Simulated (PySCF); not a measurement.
**UM06-2X/def2-SVP run of C3H6NSi (SMILES [SiH3]CC1[C]=N1)**

Aim: the vertical ionisation energy of C3H6NSi at UM06-2X/def2-SVP, from 2 runs. Input form: a Python script.

Program for the calculation: PySCF 2.14.0.

### Step 1. The structure to begin with

C3H6NSi: 11 atoms, total charge 0, spin state doublet. SMILES: `[SiH3]CC1[C]=N1`. Geometry: relaxed at GFN2-xTB. This is one conformer, not always the lowest.

Bond lengths: Si1–C2 1.924 Å, C2–C3 1.480 Å, C3–C4 1.454 Å, C4–N5 1.243 Å, Si1–H6 1.463 Å, Si1–H7 1.461 Å, Si1–H8 1.463 Å, C2–H9 1.090 Å, C2–H10 1.090 Å, C3–H11 1.084 Å. Some angles: Si1–C2–C3 110.5°, C2–C3–C4 122.4°, C3–C4–N5 71.4°, Si1–C2–H9 108.7°, Si1–C2–H10 109.2°, C3–C2–H9 109.8°, C3–C2–H10 110.2°, C2–Si1–H6 107.3°, C2–Si1–H7 108.2°, C2–Si1–H8 108.3°. A long bond or contact: C3–N5 1.583 Å.

### Step 2. A single-point energy at UM06-2X/def2-SVP

calc.py

```python
from pyscf import gto, dft

molecule = gto.Mole()
molecule.atom = '''
Si  -1.132720  -0.249630   1.064360
C    0.614030   0.157150   0.367050
C    0.676350  -0.144480  -1.080040
C    0.092280   0.731330  -2.083610
N    1.317410   0.934930  -2.043610
H   -1.088810  -0.016450   2.507690
H   -2.099950   0.627660   0.410130
H   -1.427250  -1.653530   0.778300
H    0.819920   1.214700   0.533270
H    1.360100  -0.427140   0.905750
H    0.868650  -1.174530  -1.359280
'''
molecule.spin = 1
molecule.charge = 0
molecule.basis = 'def2-svp'
molecule.verbose = 4
molecule.max_memory = 1860
molecule.build()

mf = dft.UKS(molecule, xc='m06-2x')
mf.grids.level = 7
mf.conv_tol = 1e-10
mf.kernel()
if not mf.converged:
    mf = mf.newton().run(mf.mo_coeff, mf.mo_occ)

e_final = mf.e_tot
print(f'total energy: {e_final:.8f} hartree')
```

On the command line:

```bash
OMP_NUM_THREADS=1 python calc.py
```

Standard output:

```text
PySCF version 2.14.0

[INPUT] num. atoms = 11
[INPUT] num. electrons = 45
[INPUT] charge = 0
[INPUT] spin (= nelec alpha-beta = 2S) = 1
[INPUT] symmetry False subgroup None
[INPUT] Mole.unit = angstrom
[INPUT] Symbol           X                Y                Z      unit          X                Y                Z       unit  Magmom
[INPUT]  1 Si    -1.132720000000  -0.249630000000   1.064360000000 AA   -2.140530575817  -0.471732332475   2.011348897942 Bohr   0.0
[INPUT]  2 C      0.614030000000   0.157150000000   0.367050000000 AA    1.160348532267   0.296970460475   0.693623974022 Bohr   0.0
[INPUT]  3 C      0.676350000000  -0.144480000000  -1.080040000000 AA    1.278116264350  -0.273027630477  -2.040979803575 Bohr   0.0
[INPUT]  4 C      0.092280000000   0.731330000000  -2.083610000000 AA    0.174383926775   1.382013406678  -3.937452250405 Bohr   0.0
[INPUT]  5 N      1.317410000000   0.934930000000  -2.043610000000 AA    2.489544093763   1.766761645640  -3.861863205422 Bohr   0.0
[INPUT]  6 H     -1.088810000000  -0.016450000000   2.507690000000 AA   -2.057552701688  -0.031085994749   4.738847305311 Bohr   0.0
[INPUT]  7 H     -2.099950000000   0.627660000000   0.410130000000 AA   -3.968330375280   1.186105499345   0.775033375468 Bohr   0.0
[INPUT]  8 H     -1.427250000000  -1.653530000000   0.778300000000 AA   -2.697111611285  -3.124718838752   1.470773842749 Bohr   0.0
[INPUT]  9 H      0.819920000000   1.214700000000   0.533270000000 AA    1.549424244053   2.295450323509   1.007734250447 Bohr   0.0
[INPUT] 10 H      1.360100000000  -0.427140000000   0.905750000000 AA    2.570216502021  -0.807177616847   1.711619437325 Bohr   0.0
[INPUT] 11 H      0.868650000000  -1.174530000000  -1.359280000000 AA    1.641510598103  -2.219540025085  -2.568666926599 Bohr   0.0

nuclear repulsion = 195.963134246438
number of shells = 50
number of NR pGTOs = 174
number of NR cGTOs = 104
basis = def2-svp
ecp = {}

******** <class 'pyscf.dft.uks.UKS'> ********
method = UKS
initial guess = minao
damping factor = 0
level_shift factor = 0
DIIS = <class 'pyscf.scf.diis.CDIIS'>
diis_start_cycle = 1
diis_space = 8
diis_damp = 0
SCF conv_tol = 1e-10
SCF conv_tol_grad = None
SCF max_cycles = 50
direct_scf = True
direct_scf_tol = 1e-13
number electrons alpha = 23  beta = 22
XC library pyscf.dft.libxc version 7.0.0
    S. Lehtola, C. Steigemann, M. J.T. Oliveira, and M. A.L. Marques.,  SoftwareX 7, 1–5 (2018)
XC functionals = m06-2x
    Y. Zhao and D. G. Truhlar.,  Theor. Chem. Acc. 120, 215 (2008)
    Y. Zhao and D. G. Truhlar.,  Theor. Chem. Acc. 120, 215 (2008)
radial grids:
    Treutler-Ahlrichs [JCP 102, 346 (1995); DOI:10.1063/1.469408] (M4) radial grids

becke partition: Becke, JCP 88, 2547 (1988); DOI:10.1063/1.454033
pruning grids: <function nwchem_prune>
grids dens level: 7
symmetrized grids: False
atomic radii adjust function: <function treutler_atomic_radii_adjust>
small_rho_cutoff = 0
Set gradient conv threshold to 1e-05
tot grids = 732344
init E= -462.312312678655
[... the frontier-level lines of each cycle are left out ...]

cycle= 1 E= -461.67158956991  delta_E= 0.641  |g|= 0.209  |ddm|= 2.38
cycle= 2 E= -461.677299423175  delta_E= -0.00571  |g|= 0.227  |ddm|= 0.436
cycle= 3 E= -461.69910182916  delta_E= -0.0218  |g|= 0.0614  |ddm|= 0.238
cycle= 4 E= -461.700713410382  delta_E= -0.00161  |g|= 0.0265  |ddm|= 0.0736
cycle= 5 E= -461.701121659418  delta_E= -0.000408  |g|= 0.00721  |ddm|= 0.0336
cycle= 6 E= -461.701177146946  delta_E= -5.55e-05  |g|= 0.0028  |ddm|= 0.0157
cycle= 7 E= -461.701197153823  delta_E= -2e-05  |g|= 0.00196  |ddm|= 0.00994
cycle= 8 E= -461.701205064654  delta_E= -7.91e-06  |g|= 0.000772  |ddm|= 0.00712
cycle= 9 E= -461.701207419556  delta_E= -2.35e-06  |g|= 0.000336  |ddm|= 0.00388
cycle= 10 E= -461.701207830971  delta_E= -4.11e-07  |g|= 0.000134  |ddm|= 0.00163
cycle= 11 E= -461.701207889885  delta_E= -5.89e-08  |g|= 3.59e-05  |ddm|= 0.000637
cycle= 12 E= -461.701207893317  delta_E= -3.43e-09  |g|= 1.97e-05  |ddm|= 0.000128
cycle= 13 E= -461.701207893534  delta_E= -2.17e-10  |g|= 1.96e-05  |ddm|= 3.95e-05
cycle= 14 E= -461.701207893808  delta_E= -2.74e-10  |g|= 5.79e-06  |ddm|= 3.39e-05
cycle= 15 E= -461.701207893855  delta_E= -4.75e-11  |g|= 2.83e-06  |ddm|= 1.97e-05
Extra cycle  E= -461.701207893862  delta_E= -6.37e-12  |g|= 3.08e-06  |ddm|= 6.13e-06
converged SCF energy = -461.701207893862  <S^2> = 0.75566735  2S+1 = 2.0056593
total energy: -461.70120789 hartree
```

It took 5.9 min on 1 thread of Arm Neoverse V1, shared host; peak memory 0.64 GiB.

### Step 3. The singlet cation, same level

job.py

```python
from pyscf import gto, dft

mol = gto.Mole()
mol.atom = [
    ('Si', (-1.132720, -0.249630, 1.064360)),
    ('C', (0.614030, 0.157150, 0.367050)),
    ('C', (0.676350, -0.144480, -1.080040)),
    ('C', (0.092280, 0.731330, -2.083610)),
    ('N', (1.317410, 0.934930, -2.043610)),
    ('H', (-1.088810, -0.016450, 2.507690)),
    ('H', (-2.099950, 0.627660, 0.410130)),
    ('H', (-1.427250, -1.653530, 0.778300)),
    ('H', (0.819920, 1.214700, 0.533270)),
    ('H', (1.360100, -0.427140, 0.905750)),
    ('H', (0.868650, -1.174530, -1.359280)),
]
mol.charge = 1
mol.basis = 'def2-svp'
mol.verbose = 3
mol.max_memory = 1860
mol.build()

mf = dft.RKS(mol)
mf.xc = 'm06-2x'
mf.conv_tol = 1e-10
mf.grids.level = 7
mf.kernel()
if not mf.converged:
    mf = mf.newton().run(mf.mo_coeff, mf.mo_occ)

e_final = mf.e_tot
print('Final energy', e_final)
```

On the command line:

```bash
OMP_NUM_THREADS=1 python job.py
```

Standard output:

```text
converged SCF energy = -461.368187583948
Final energy -461.3681875839477
```

Wall time 2.8 min (1 thread of Arm Neoverse V1, shared host); peak memory 0.63 GiB.

### Step 4. Outcome

At UM06-2X/def2-SVP:

| quantity | value |
| --- | --- |
| doublet C3H6NSi: total energy | -461.70121 Eh |
| doublet C3H6NSi: dipole moment | 2.50 D |
| doublet C3H6NSi: HOMO energy (highest over α and β) | -7.85 eV |
| doublet C3H6NSi: LUMO energy (lowest over α and β) | -2.47 eV |
| doublet C3H6NSi: ⟨S²⟩ | 0.756 |
| singlet cation: total energy | -461.36819 Eh |
| singlet cation: HOMO energy | -15.92 eV |
| singlet cation: LUMO energy | -10.24 eV |
| singlet cation: HOMO–LUMO gap | 5.68 eV |
| vertical ionisation energy (to the singlet cation) | 9.062 eV |

**Reading.** The vertical ionisation energy comes to 9.06 eV (209 kcal/mol). Only the singlet of the ionised species was computed; a triplet could lie lower.
